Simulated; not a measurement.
## Ti2Rh under changes of volume

One of the cells (15.239 Å³/atom); the others are scaled copies at fixed shape and fractional positions:

```
Rh Ti
1.0
    -1.52600    1.52600    4.90797
     1.52600   -1.52600    4.90797
     1.52600    1.52600   -4.90797
Rh Ti
1 2
Direct
  0.00000 0.00000 0.00000
  0.33842 0.33842 0.00000
  0.66158 0.66158 0.00000
```

The cell comes from a database or a generator and needn't be the stable form of this composition.

| Item | Value |
| --- | --- |
| Program | unnamed code |
| Functional | r2SCAN |
| Potentials or basis | all-electron LAPW, scalar-relativistic |
| Cutoff | 248 eV (chosen from the basis error) |
| Basis error allowed | 0.002 eV/atom |
| k mesh | 12 × 12 × 12 |
| Occupations | fermi-dirac, width 0.05 eV |
| Spin | no spin polarisation |

```csv
volume (Å³/atom),energy over the lowest point (meV/atom),pressure (GPa),largest force (eV/Å)
14.324,31.05,12.0,0.212
14.629,12.74,7.4,0.128
14.934,2.67,3.3,0.053
15.239,0.00,-0.4,0.014
15.543,4.04,-3.7,0.074
15.848,14.09,-6.7,0.128
16.153,?,?,?
```

What does the run at 16.153 Å³/atom give?

Energy over the lowest point 29.57 meV/atom; pressure -9.4 GPa; largest force 0.176 eV/Å.

Worked out: A Birch-Murnaghan fit of order 3 (a polynomial in V^(-2/3)) to the other rows has its minimum at 15.20 Å³/atom with B0 = V·E''(V) = 177 GPa and B' = 4.1 at fixed shape and positions, which overstates the stiffness. It gives 29.61 meV/atom at 16.153 Å³/atom, against the run's 29.57, and -dE/dV = -9.5 GPa, against -9.4.

Energies are extrapolated to zero smearing.

Run times: 7 timed runs behind this (r2SCAN single point; inputs of 3 atoms) needed 37 to 51 s of wall time each (median 44 s), on 2 threads of AMD EPYC 7R43 (Zen 3). Launch command: `dft run input.yaml --threads 2 --pin off --max-ram 8192MiB --backend cpu --events-out ev --progress --plain --runs-dir out`. The hosts were shared, so the times are rough. The program was a development build.
